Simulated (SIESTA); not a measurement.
Crystal: Zn2CuWO6.

```
W Zn Cu O
1.0
     4.99058    0.00000    0.00000
     0.01654    5.37709    0.00000
     2.38855    2.28054    4.30503
W Zn Cu O
1 2 1 6
Cartesian
  2.4028 2.3562 4.2543
  2.6219 4.7442 2.2785
  4.8382 2.1960 2.3111
  4.9435 5.0211 4.2334
  1.7028 2.7607 2.4784
  3.9052 3.5661 3.4637
  3.5494 4.3618 0.4620
  0.9171 5.4550 1.6148
  4.0870 1.7026 0.5712
  3.4770 6.2180 3.4915
```

The cell comes from a database or a generator and needn't be the stable form of this composition.

```yaml
Program: SIESTA 5.4.2
Task: single point
Functional: PBEsol
Potentials_or_basis: PseudoDojo 0.4 standard (PBEsol files)
Basis: DZP (energy shift 0.003 Ry; two zetas on semicore shells)
Grid_cutoff: 800 Ry
Energy_shift: 0.003 Ry
k_mesh: 6 × 6 × 6
Occupations: fermi-dirac, width 0.05 eV
Spin: no spin polarisation
```

On this cell: pressure -6.2 GPa; largest force 0.629 eV/Å; band gap on the k mesh none (metal or under the smearing width).

The same run follows on a disturbed copy (atoms moved at random, drawn with an rms of 0.05 Å):

```
CELL_PARAMETERS angstrom
4.99058 0.00000 0.00000
0.01654 5.37709 0.00000
2.38855 2.28054 4.30503
ATOMIC_POSITIONS crystal
W 0.99663 0.00781 0.99941
Zn 0.25760 0.65962 0.52643
Zn 0.72735 0.18874 0.53156
Cu 0.51931 0.51584 0.98265
O 0.06296 0.26634 0.58199
O 0.40449 0.32018 0.79478
O 0.65230 0.76797 0.11144
O 0.00813 0.85477 0.37120
O 0.75646 0.27214 0.12447
O 0.30898 0.81382 0.81728
```

Problem. What changes?

Solution. The energy (extrapolated to zero smearing) moves by +15.4 meV/atom; pressure -5.1 GPa; largest force 1.412 eV/Å; band gap on the k mesh none (metal or under the smearing width).

Forces on the atoms (eV/Å):
```
W    0.605  0.668 -1.087
Zn   1.005 -0.443  0.853
Zn  -0.982 -0.007 -0.162
Cu  -0.438 -0.132 -0.252
O    0.482  0.041  0.019
O   -0.288  0.636  0.151
O   -0.308 -0.462  0.106
O   -0.528  0.472  0.173
O    0.748 -0.596  0.357
O   -0.296 -0.176 -0.157
```

Stress tensor (GPa, compression positive):
```
-3.34  1.36  0.72
 1.36 -6.94  0.01
 0.72  0.01 -4.90
```

Caveats: short orbitals over semicore shells can move pressures by several GPa; the valence orbitals were made in a potential fitted to the semicore shell under them, which widens gaps by tenths of an eV or more; the basis of atomic orbitals isn't converged, which shifts pressures, moduli and gaps; an odd number of electrons without spin polarisation forces a metal; a magnetic or distorted state may lie lower; the run has no spin polarisation; semilocal functionals often make such compounds metallic where correlation or magnetic order opens a gap, which also shifts bond lengths.

Cost: of two timed runs behind this (PBEsol single point; inputs of 10 atoms), the shorter took 2.6 min of wall time and the longer 2.7 min, on one thread of Arm Neoverse V2. Launch command of the longer: `siesta < Zn2CuWO6.fdf > Zn2CuWO6.out 2>&1`. The hosts were shared, so the times are rough.
